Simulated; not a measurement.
# GaH4+ (triplet): PBE, BLYP, r2SCAN, B97M-V, PBE0, B3LYP, wB97M-V, B2PLYP over vertical spin and charge gaps, def2-QZVPP

How well do these functionals follow the top wave-function level for GaH4+ (triplet) over vertical spin and charge gaps?

Computed with an electronic-structure code, Gaussian basis. Level: def2-QZVPP, all electrons in the functionals, frozen cores in the correlation of double hybrids and RPA.

Plan: PBE, BLYP, r2SCAN, B97M-V, PBE0, B3LYP, wB97M-V, B2PLYP, at charge 1, triplet; charge 0, doublet; charge 0, quartet; charge 1, singlet; charge 1, quintet (not every functional at every point).

8 further runs of the same task are left out: 8 set aside as unsound or not needed.

### Step 1. The system

The geometry is a PBE0/def2-TZVP stationary point (not a proven minimum). No spin-orbit coupling is included. The filled d shell of Ga may be among the frozen orbitals whatever the setting's name suggests; the logs give the count.

5 atoms, charge 1, spin multiplicity 3.

Atoms are counted from 1 here; the program's logs count them from 0.

Bond lengths: Ga1–H2 1.643 Å, Ga1–H3 1.643 Å, Ga1–H4 1.643 Å, Ga1–H5 1.643 Å. Angles: H2–Ga1–H3 69.0°, H2–Ga1–H4 132.8°, H2–Ga1–H5 132.8°, H3–Ga1–H4 132.8°, H3–Ga1–H5 132.8°, H4–Ga1–H5 69.0°.

No dispersion term is added; B97M-V, wB97M-V hold VV10 nonlocal correlation. B3LYP takes the VWN-RPA correlation.

The geometry shown and the zero of energy belong to the point charge 1, triplet. The yardstick, RCCSD(T), and other wave-function levels (R restricted, U unrestricted, valence and pair active spaces) come from earlier runs.

### Step 2. PBE, charge 1, triplet

Input file in.yaml:

```yaml
crystal:
  periodic: [false, false, false]
  atoms:
    - {symbol: Ga, position_ang: [0.000000, 0.000000, 0.000000]}
    - {symbol: H, position_ang: [0.652504, 0.664105, 1.353869]}
    - {symbol: H, position_ang: [-0.662515, -0.654094, 1.353881]}
    - {symbol: H, position_ang: [-0.654085, 0.652495, -1.358743]}
    - {symbol: H, position_ang: [0.664096, -0.662506, -1.349007]}
basis:
  gaussian: {orbitals: "def2-QZVPP.json"}
total_charge: 1
magnetization: {spin_polarized: true, initial_magnetization: 2}
hamiltonian: {xc: {name: PBE}}
output: {orbitals: {seedname: orbitals}}
```

Started as:

```
> dft run in.yaml --threads 1 --pin off --events-out ev --progress --plain --max-ram 2393MiB
```

The log of the run:

```text
Functional definition: PBE
  name "PBE"
  cite "Perdew, Burke & Ernzerhof, Phys. Rev. Lett. 77, 3865 (1996) doi:10.1103/PhysRevLett.77.3865"
  parent pbe
  parameter kappa = 0.804
  parameter beta = 0.06672455060314922
  exchange = pbe_x(kappa = kappa, mu = beta*pi^2/3)
  correlation = pbe_c(beta = beta)
773 factors; their error is unknown
mean field evaluation 1: about -52422.0180 eV, gradient 1.9e1 eV
mean field evaluation 2: about -52421.9127 eV, gradient 2.8e1 eV
mean field evaluation 4: about -52422.8408 eV, gradient 3.6e-1 eV
mean field evaluation 8: about -52422.8399 eV, gradient 6.2e-3 eV
mean field -52422.83989497 eV, -1926.5038326629 hartree, gradient 5.8e-6 eV, S^2 2.007571; 0 other end points of the search recorded, 0 dependent functions left out
reference -52422.83994382 eV, -1926.5038344583 hartree; 18, 16 occupied and 191, 193 virtual orbitals, 773 factors
Total energy: -52422.83994382 eV, -1926.5038344583 hartree
```

It took 7.5 s on 1 thread of Arm Neoverse N1, shared host.

From the report: ⟨S²⟩ of the determinant 2.008 (pure triplet: 2.00).

### Step 3. PBE, charge 1, singlet

in.yaml: that of step 2 with these lines changed.

```diff
@@ -11,3 +11,3 @@
 total_charge: 1
-magnetization: {spin_polarized: true, initial_magnetization: 2}
+magnetization: {spin_polarized: true, initial_magnetization: 0}
 hamiltonian: {xc: {name: PBE}}
```

Same command.

The log of the run, cut to the lines that bear on the results:

```text
Functional definition: PBE
  name "PBE"
  cite "Perdew, Burke & Ernzerhof, Phys. Rev. Lett. 77, 3865 (1996) doi:10.1103/PhysRevLett.77.3865"
  parent pbe
[...]
773 factors; their error is unknown
[...]
mean field -52422.84902288 eV, -1926.5041681077 hartree, gradient 2.8e-5 eV, S^2 1.020375; 7 other end points of the search recorded, 0 dependent functions left out
reference -52422.84907062 eV, -1926.5041698619 hartree; 17, 17 occupied and 192, 192 virtual orbitals, 773 factors
Total energy: -52422.84907062 eV, -1926.5041698619 hartree
```

Run time: 53 s. Hardware: 1 thread of Arm Neoverse N1, shared host; peak memory 0.45 GiB.

From the report: ⟨S²⟩ of the determinant 1.020 (pure singlet: 0.00). The determinant is far from a pure spin state, so its energy mixes those of several spin states (harmless only where they are near-degenerate, as at dissociation).

From charge 1, triplet: -0.2 kcal/mol.

### Step 4. PBE, charge 1, quintet

in.yaml: that of step 3 with these lines changed.

```diff
@@ -11,3 +11,3 @@
 total_charge: 1
-magnetization: {spin_polarized: true, initial_magnetization: 0}
+magnetization: {spin_polarized: true, initial_magnetization: 4}
 hamiltonian: {xc: {name: PBE}}
```

Same command.

The log of the run:

```text
Functional definition: PBE
  name "PBE"
  cite "Perdew, Burke & Ernzerhof, Phys. Rev. Lett. 77, 3865 (1996) doi:10.1103/PhysRevLett.77.3865"
  parent pbe
  parameter kappa = 0.804
  parameter beta = 0.06672455060314922
  exchange = pbe_x(kappa = kappa, mu = beta*pi^2/3)
  correlation = pbe_c(beta = beta)
773 factors; their error is unknown
mean field evaluation 1: about -52415.2993 eV, gradient 1.5e1 eV
mean field evaluation 2: about -52415.2887 eV, gradient 2.2e1 eV
mean field evaluation 4: about -52415.8182 eV, gradient 4.4e-1 eV
mean field evaluation 8: about -52415.8171 eV, gradient 3.1e-3 eV
mean field evaluation 16: about -52414.7366 eV, gradient 3.3e0 eV
mean field evaluation 32: about -52414.8569 eV, gradient 5.6e-1 eV
mean field -52415.81708000 eV, -1926.2457489731 hartree, gradient 2.9e-5 eV, S^2 6.003609; 5 other end points of the search recorded, 0 dependent functions left out
reference -52415.81713147 eV, -1926.2457508644 hartree; 19, 15 occupied and 190, 194 virtual orbitals, 773 factors
Total energy: -52415.81713147 eV, -1926.2457508644 hartree
```

It took 32 s on 1 thread of Arm Neoverse N1, shared host; peak memory 0.42 GiB.

From the report: ⟨S²⟩ of the determinant 6.004 (pure quintet: 6.00).

From charge 1, triplet: +161.9 kcal/mol.

### Step 5. BLYP, charge 1, triplet

in.yaml: that of step 4 with these lines changed.

```diff
@@ -11,4 +11,3 @@
 total_charge: 1
-magnetization: {spin_polarized: true, initial_magnetization: 4}
-hamiltonian: {xc: {name: PBE}}
-output: {orbitals: {seedname: orbitals}}
+magnetization: {spin_polarized: true, initial_magnetization: 2}
+hamiltonian: {xc: {name: BLYP}}
```

Launched as before.

The log of the run:

```text
Functional definition: BLYP
  name "BLYP"
  cite "Becke, Phys. Rev. A 38, 3098 (1988) doi:10.1103/PhysRevA.38.3098"
  cite "Lee, Yang & Parr, Phys. Rev. B 37, 785 (1988) doi:10.1103/PhysRevB.37.785"
  parameter beta = 0.0042
  parameter a = 0.04918
  parameter b = 0.132
  parameter c = 0.2533
  parameter d = 0.349
  exchange = b88_x(beta = beta)
  correlation = lyp_c(a = a, b = b, c = c, d = d)
773 factors; their error is unknown
mean field evaluation 1: about -52431.8310 eV, gradient 2.0e1 eV
mean field evaluation 2: about -52431.6625 eV, gradient 3.1e1 eV
mean field evaluation 4: about -52432.8095 eV, gradient 3.7e-1 eV
mean field evaluation 8: about -52432.8085 eV, gradient 5.0e-3 eV
mean field -52432.80848843 eV, -1926.8701717159 hartree, gradient 5.9e-5 eV, S^2 2.008407; 0 other end points of the search recorded, 0 dependent functions left out
reference -52432.80879947 eV, -1926.8701831461 hartree; 18, 16 occupied and 191, 193 virtual orbitals, 773 factors
Total energy: -52432.80879947 eV, -1926.8701831461 hartree
```

Wall time 9.5 s (1 thread of Arm Neoverse N1, shared host).

From the report: ⟨S²⟩ of the determinant 2.008 (pure triplet: 2.00).

### Step 6. BLYP, charge 1, singlet

in.yaml: that of step 5 with these lines changed.

```diff
@@ -11,3 +11,3 @@
 total_charge: 1
-magnetization: {spin_polarized: true, initial_magnetization: 2}
+magnetization: {spin_polarized: true, initial_magnetization: 0}
 hamiltonian: {xc: {name: BLYP}}
```

The command is unchanged.

The log of the run, cut to the lines that bear on the results:

```text
Functional definition: BLYP
  name "BLYP"
  cite "Becke, Phys. Rev. A 38, 3098 (1988) doi:10.1103/PhysRevA.38.3098"
  cite "Lee, Yang & Parr, Phys. Rev. B 37, 785 (1988) doi:10.1103/PhysRevB.37.785"
[...]
773 factors; their error is unknown
[...]
mean field -52432.83393660 eV, -1926.8711069188 hartree, gradient 8.7e-6 eV, S^2 1.020922; 7 other end points of the search recorded, 0 dependent functions left out
reference -52432.83424728 eV, -1926.8711183362 hartree; 17, 17 occupied and 192, 192 virtual orbitals, 773 factors
Total energy: -52432.83424728 eV, -1926.8711183362 hartree
```

Run time: 46 s. Hardware: 1 thread of Arm Neoverse N1, shared host; peak memory 0.41 GiB.

From the report: ⟨S²⟩ of the determinant 1.021 (pure singlet: 0.00). The determinant is far from a pure spin state, so its energy mixes those of several spin states (harmless only where they are near-degenerate, as at dissociation).

From charge 1, triplet: -0.6 kcal/mol.

### Step 7. BLYP, charge 1, quintet

in.yaml: that of step 6 with these lines changed.

```diff
@@ -11,3 +11,3 @@
 total_charge: 1
-magnetization: {spin_polarized: true, initial_magnetization: 0}
+magnetization: {spin_polarized: true, initial_magnetization: 4}
 hamiltonian: {xc: {name: BLYP}}
```

Same command.

The log of the run:

```text
Functional definition: BLYP
  name "BLYP"
  cite "Becke, Phys. Rev. A 38, 3098 (1988) doi:10.1103/PhysRevA.38.3098"
  cite "Lee, Yang & Parr, Phys. Rev. B 37, 785 (1988) doi:10.1103/PhysRevB.37.785"
  parameter beta = 0.0042
  parameter a = 0.04918
  parameter b = 0.132
  parameter c = 0.2533
  parameter d = 0.349
  exchange = b88_x(beta = beta)
  correlation = lyp_c(a = a, b = b, c = c, d = d)
773 factors; their error is unknown
mean field evaluation 1: about -52425.0445 eV, gradient 1.7e1 eV
mean field evaluation 2: about -52424.9782 eV, gradient 2.5e1 eV
mean field evaluation 4: about -52425.6625 eV, gradient 4.5e-1 eV
mean field evaluation 8: about -52425.6613 eV, gradient 4.1e-3 eV
mean field evaluation 16: about -52424.4752 eV, gradient 3.2e0 eV
mean field -52425.66130032 eV, -1926.6075173973 hartree, gradient 6.5e-5 eV, S^2 6.003563; 0 other end points of the search recorded, 0 dependent functions left out
reference -52425.66162280 eV, -1926.6075292482 hartree; 19, 15 occupied and 190, 194 virtual orbitals, 773 factors
Total energy: -52425.66162280 eV, -1926.6075292482 hartree
```

Run time: 9 s. Hardware: 1 thread of Arm Neoverse N1, shared host.

From the report: ⟨S²⟩ of the determinant 6.004 (pure quintet: 6.00).

From charge 1, triplet: +164.8 kcal/mol.

### Step 8. r2SCAN, charge 1, triplet

in.yaml: that of step 7 with these lines changed.

```diff
@@ -11,3 +11,3 @@
 total_charge: 1
-magnetization: {spin_polarized: true, initial_magnetization: 4}
-hamiltonian: {xc: {name: BLYP}}
+magnetization: {spin_polarized: true, initial_magnetization: 2}
+hamiltonian: {xc: {name: r2SCAN}}
```

Same command.

The log of the run:

```text
Functional definition: r2SCAN
  name "r2SCAN"
  cite "Furness, Kaplan, Ning, Perdew & Sun, J. Phys. Chem. Lett. 11, 8208 (2020) doi:10.1021/acs.jpclett.0c02405"
  cite "Furness, Kaplan, Ning, Perdew & Sun, J. Phys. Chem. Lett. 11, 9248 (2020) doi:10.1021/acs.jpclett.0c03077"
  parent r2scan
  parameter k0 = 0.174
  parameter k1 = 0.065
  parameter a1 = 4.9479
  exchange = r2scan_x(k0 = k0, k1 = k1, a1 = a1)
  correlation = r2scan_c
773 factors; their error is unknown
mean field evaluation 1: about -52430.1334 eV, gradient 1.3e1 eV
mean field evaluation 2: about -52430.3081 eV, gradient 1.7e1 eV
mean field evaluation 4: about -52430.6481 eV, gradient 5.3e-1 eV
mean field evaluation 8: about -52430.6448 eV, gradient 6.9e-2 eV
mean field -52430.64485357 eV, -1926.7906596011 hartree, gradient 8.8e-5 eV, S^2 2.017190; 0 other end points of the search recorded, 0 dependent functions left out
reference -52430.64486989 eV, -1926.7906602009 hartree; 18, 16 occupied and 191, 193 virtual orbitals, 773 factors
Total energy: -52430.64486989 eV, -1926.7906602009 hartree
```

Run time: 17 s. Hardware: 1 thread of Arm Neoverse N1, shared host; peak memory 0.26 GiB.

From the report: ⟨S²⟩ of the determinant 2.017 (pure triplet: 2.00).

### Step 9. r2SCAN, charge 1, singlet

in.yaml: that of step 8 with these lines changed.

```diff
@@ -11,3 +11,3 @@
 total_charge: 1
-magnetization: {spin_polarized: true, initial_magnetization: 2}
+magnetization: {spin_polarized: true, initial_magnetization: 0}
 hamiltonian: {xc: {name: r2SCAN}}
```

Launched as before.

The log of the run, cut to the lines that bear on the results:

```text
Functional definition: r2SCAN
  name "r2SCAN"
  cite "Furness, Kaplan, Ning, Perdew & Sun, J. Phys. Chem. Lett. 11, 8208 (2020) doi:10.1021/acs.jpclett.0c02405"
  cite "Furness, Kaplan, Ning, Perdew & Sun, J. Phys. Chem. Lett. 11, 9248 (2020) doi:10.1021/acs.jpclett.0c03077"
  parent r2scan
[...]
773 factors; their error is unknown
[...]
mean field -52430.69033469 eV, -1926.7923310015 hartree, gradient 1.6e-5 eV, S^2 1.039195; 5 other end points of the search recorded, 0 dependent functions left out
reference -52430.69035077 eV, -1926.7923315923 hartree; 17, 17 occupied and 192, 192 virtual orbitals, 773 factors
Total energy: -52430.69035077 eV, -1926.7923315923 hartree
```

It took 74 s on 1 thread of Arm Neoverse N1, shared host; peak memory 0.46 GiB.

From the report: ⟨S²⟩ of the determinant 1.039 (pure singlet: 0.00). The determinant is far from a pure spin state, so its energy mixes those of several spin states (harmless only where they are near-degenerate, as at dissociation).

From charge 1, triplet: -1.0 kcal/mol.

### Step 10. r2SCAN, charge 1, quintet

in.yaml: that of step 9 with these lines changed.

```diff
@@ -11,3 +11,3 @@
 total_charge: 1
-magnetization: {spin_polarized: true, initial_magnetization: 0}
+magnetization: {spin_polarized: true, initial_magnetization: 4}
 hamiltonian: {xc: {name: r2SCAN}}
```

Same command.

The log of the run, cut to the lines that bear on the results:

```text
Functional definition: r2SCAN
  name "r2SCAN"
  cite "Furness, Kaplan, Ning, Perdew & Sun, J. Phys. Chem. Lett. 11, 8208 (2020) doi:10.1021/acs.jpclett.0c02405"
  cite "Furness, Kaplan, Ning, Perdew & Sun, J. Phys. Chem. Lett. 11, 9248 (2020) doi:10.1021/acs.jpclett.0c03077"
  parent r2scan
[...]
773 factors; their error is unknown
[...]
mean field -52423.53017091 eV, -1926.5291998361 hartree, gradient 8.0e-6 eV, S^2 6.005774; 5 other end points of the search recorded, 0 dependent functions left out
reference -52423.53018828 eV, -1926.5292004742 hartree; 19, 15 occupied and 190, 194 virtual orbitals, 773 factors
Total energy: -52423.53018828 eV, -1926.5292004742 hartree
```

Wall time 54 s (1 thread of Arm Neoverse N1, shared host); peak memory 0.43 GiB.

From the report: ⟨S²⟩ of the determinant 6.006 (pure quintet: 6.00).

From charge 1, triplet: +164.1 kcal/mol.

### Step 11. B97M-V, charge 1, triplet

in.yaml: that of step 10 with these lines changed.

```diff
@@ -11,3 +11,3 @@
 total_charge: 1
-magnetization: {spin_polarized: true, initial_magnetization: 4}
-hamiltonian: {xc: {name: r2SCAN}}
+magnetization: {spin_polarized: true, initial_magnetization: 2}
+hamiltonian: {xc: {name: B97M-V}}
```

Launched as before.

The log of the run, cut to the lines that bear on the results:

```text
Functional definition: B97M-V
  name "B97M-V"
  cite "Mardirossian & Head-Gordon, J. Chem. Phys. 142, 074111 (2015) doi:10.1063/1.4907719"
  cite "Becke, J. Chem. Phys. 107, 8554 (1997) doi:10.1063/1.475007"
  cite "Vydrov & Van Voorhis, J. Chem. Phys. 133, 244103 (2010) doi:10.1063/1.3521275"
  # Of w^i u^j: cxij and so on, Table III.
[...]
  gx(w, u) = cx00 + cx01*u + cx02*u^2 + (cx10 + cx11*u)*w
  gss(w, u) = css00 + css02*u^2 + css10*w + (css32*w^3 + css42*w^4)*u^2
  gos(w, u) = cos00 + cos01*u + cos03*u^3 + cos10*w + cos32*w^3*u^2
[...]
      + integral(e_c_pw_mod_opposite_spin*gos(b97_w_opposite, b97_u_opposite)) + vv10(b, c)
773 factors; their error is unknown
[...]
mean field -52420.71888285 eV, -1926.4258869054 hartree, gradient 7.6e-5 eV, S^2 2.008044; 0 other end points of the search recorded, 0 dependent functions left out
reference -52420.71894846 eV, -1926.4258893165 hartree; 18, 16 occupied and 191, 193 virtual orbitals, 773 factors
Total energy: -52420.71894846 eV, -1926.4258893165 hartree
```

Wall time 32 s (1 thread of Arm Neoverse N1, shared host); peak memory 0.32 GiB.

From the report: ⟨S²⟩ of the determinant 2.008 (pure triplet: 2.00).

### Step 12. B97M-V, charge 1, singlet

in.yaml: that of step 11 with these lines changed.

```diff
@@ -11,3 +11,3 @@
 total_charge: 1
-magnetization: {spin_polarized: true, initial_magnetization: 2}
+magnetization: {spin_polarized: true, initial_magnetization: 0}
 hamiltonian: {xc: {name: B97M-V}}
```

The command is unchanged.

The log of the run, cut to the lines that bear on the results:

```text
Functional definition: B97M-V
  name "B97M-V"
  cite "Mardirossian & Head-Gordon, J. Chem. Phys. 142, 074111 (2015) doi:10.1063/1.4907719"
  cite "Becke, J. Chem. Phys. 107, 8554 (1997) doi:10.1063/1.475007"
  cite "Vydrov & Van Voorhis, J. Chem. Phys. 133, 244103 (2010) doi:10.1063/1.3521275"
  # Of w^i u^j: cxij and so on, Table III.
[...]
  gx(w, u) = cx00 + cx01*u + cx02*u^2 + (cx10 + cx11*u)*w
  gss(w, u) = css00 + css02*u^2 + css10*w + (css32*w^3 + css42*w^4)*u^2
  gos(w, u) = cos00 + cos01*u + cos03*u^3 + cos10*w + cos32*w^3*u^2
[...]
      + integral(e_c_pw_mod_opposite_spin*gos(b97_w_opposite, b97_u_opposite)) + vv10(b, c)
773 factors; their error is unknown
[...]
mean field -52420.71010335 eV, -1926.4255642647 hartree, gradient 3.6e-5 eV, S^2 1.018701; 7 other end points of the search recorded, 0 dependent functions left out
reference -52420.71016822 eV, -1926.4255666485 hartree; 17, 17 occupied and 192, 192 virtual orbitals, 773 factors
Total energy: -52420.71016822 eV, -1926.4255666485 hartree
```

Wall time 3 min (1 thread of Arm Neoverse N1, shared host); peak memory 0.59 GiB.

From the report: ⟨S²⟩ of the determinant 1.019 (pure singlet: 0.00). The determinant is far from a pure spin state, so its energy mixes those of several spin states (harmless only where they are near-degenerate, as at dissociation).

From charge 1, triplet: +0.2 kcal/mol.

### Step 13. B97M-V, charge 1, quintet

in.yaml: that of step 12 with these lines changed.

```diff
@@ -11,3 +11,3 @@
 total_charge: 1
-magnetization: {spin_polarized: true, initial_magnetization: 0}
+magnetization: {spin_polarized: true, initial_magnetization: 4}
 hamiltonian: {xc: {name: B97M-V}}
```

Same command.

The log of the run, cut to the lines that bear on the results:

```text
Functional definition: B97M-V
  name "B97M-V"
  cite "Mardirossian & Head-Gordon, J. Chem. Phys. 142, 074111 (2015) doi:10.1063/1.4907719"
  cite "Becke, J. Chem. Phys. 107, 8554 (1997) doi:10.1063/1.475007"
  cite "Vydrov & Van Voorhis, J. Chem. Phys. 133, 244103 (2010) doi:10.1063/1.3521275"
  # Of w^i u^j: cxij and so on, Table III.
[...]
  gx(w, u) = cx00 + cx01*u + cx02*u^2 + (cx10 + cx11*u)*w
  gss(w, u) = css00 + css02*u^2 + css10*w + (css32*w^3 + css42*w^4)*u^2
  gos(w, u) = cos00 + cos01*u + cos03*u^3 + cos10*w + cos32*w^3*u^2
[...]
      + integral(e_c_pw_mod_opposite_spin*gos(b97_w_opposite, b97_u_opposite)) + vv10(b, c)
773 factors; their error is unknown
[...]
mean field -52413.12224086 eV, -1926.1467154612 hartree, gradient 1.4e-5 eV, S^2 6.004413; 4 other end points of the search recorded, 0 dependent functions left out
reference -52413.12231231 eV, -1926.1467180872 hartree; 19, 15 occupied and 190, 194 virtual orbitals, 773 factors
Total energy: -52413.12231231 eV, -1926.1467180872 hartree
```

Run time: 1.9 min. Hardware: 1 thread of Arm Neoverse N1, shared host; peak memory 0.54 GiB.

From the report: ⟨S²⟩ of the determinant 6.004 (pure quintet: 6.00).

From charge 1, triplet: +175.2 kcal/mol.

### Step 14. PBE0, charge 1, triplet

in.yaml: that of step 13 with these lines changed.

```diff
@@ -11,3 +11,4 @@
 total_charge: 1
-magnetization: {spin_polarized: true, initial_magnetization: 4}
-hamiltonian: {xc: {name: B97M-V}}
+magnetization: {spin_polarized: true, initial_magnetization: 2}
+hamiltonian: {xc: {name: PBE0}}
+output: {orbitals: {seedname: orbitals}}
```

Launched as before.

The log of the run:

```text
Functional definition: PBE0
  name "PBE0"
  cite "Adamo & Barone, J. Chem. Phys. 110, 6158 (1999) doi:10.1063/1.478522"
  cite "Perdew, Burke & Ernzerhof, Phys. Rev. Lett. 77, 3865 (1996) doi:10.1103/PhysRevLett.77.3865"
  parent pbe
  parameter a = 0.25
  parameter kappa = 0.804
  parameter beta = 0.06672455060314922
  exchange = (1 - a)*pbe_x(kappa = kappa, mu = beta*pi^2/3) + a*exact_x
  correlation = pbe_c(beta = beta)
840 factors; their error is unknown
mean field evaluation 1: about -52423.3603 eV, gradient 1.1e1 eV
mean field evaluation 2: about -52423.5336 eV, gradient 1.2e1 eV
mean field evaluation 4: about -52423.6811 eV, gradient 3.3e-1 eV
mean field evaluation 8: about -52423.8360 eV, gradient 2.3e-3 eV
mean field -52423.83602924 eV, -1926.5404399223 hartree, gradient 6.4e-5 eV, S^2 2.013463; 0 other end points of the search recorded, 0 dependent functions left out
reference -52423.83606439 eV, -1926.5404412140 hartree; 18, 16 occupied and 191, 193 virtual orbitals, 840 factors
Total energy: -52423.83606439 eV, -1926.5404412140 hartree
```

It took 12 s on 1 thread of Arm Neoverse N1, shared host; peak memory 0.4 GiB.

From the report: ⟨S²⟩ of the determinant 2.013 (pure triplet: 2.00).

### Step 15. PBE0, charge 1, singlet

in.yaml: that of step 14 with these lines changed.

```diff
@@ -11,3 +11,3 @@
 total_charge: 1
-magnetization: {spin_polarized: true, initial_magnetization: 2}
+magnetization: {spin_polarized: true, initial_magnetization: 0}
 hamiltonian: {xc: {name: PBE0}}
```

Same command.

The log of the run, cut to the lines that bear on the results:

```text
Functional definition: PBE0
  name "PBE0"
  cite "Adamo & Barone, J. Chem. Phys. 110, 6158 (1999) doi:10.1063/1.478522"
  cite "Perdew, Burke & Ernzerhof, Phys. Rev. Lett. 77, 3865 (1996) doi:10.1103/PhysRevLett.77.3865"
  parent pbe
[...]
840 factors; their error is unknown
[...]
mean field -52423.86106684 eV, -1926.5413600371 hartree, gradient 1.8e-5 eV, S^2 1.029643; 5 other end points of the search recorded, 0 dependent functions left out
reference -52423.86110135 eV, -1926.5413613053 hartree; 17, 17 occupied and 192, 192 virtual orbitals, 840 factors
Total energy: -52423.86110135 eV, -1926.5413613053 hartree
```

Run time: 54 s. Hardware: 1 thread of Arm Neoverse N1, shared host; peak memory 0.5 GiB.

From the report: ⟨S²⟩ of the determinant 1.030 (pure singlet: 0.00). The determinant is far from a pure spin state, so its energy mixes those of several spin states (harmless only where they are near-degenerate, as at dissociation).

From charge 1, triplet: -0.6 kcal/mol.

(Part 1 of 2 ends here.)
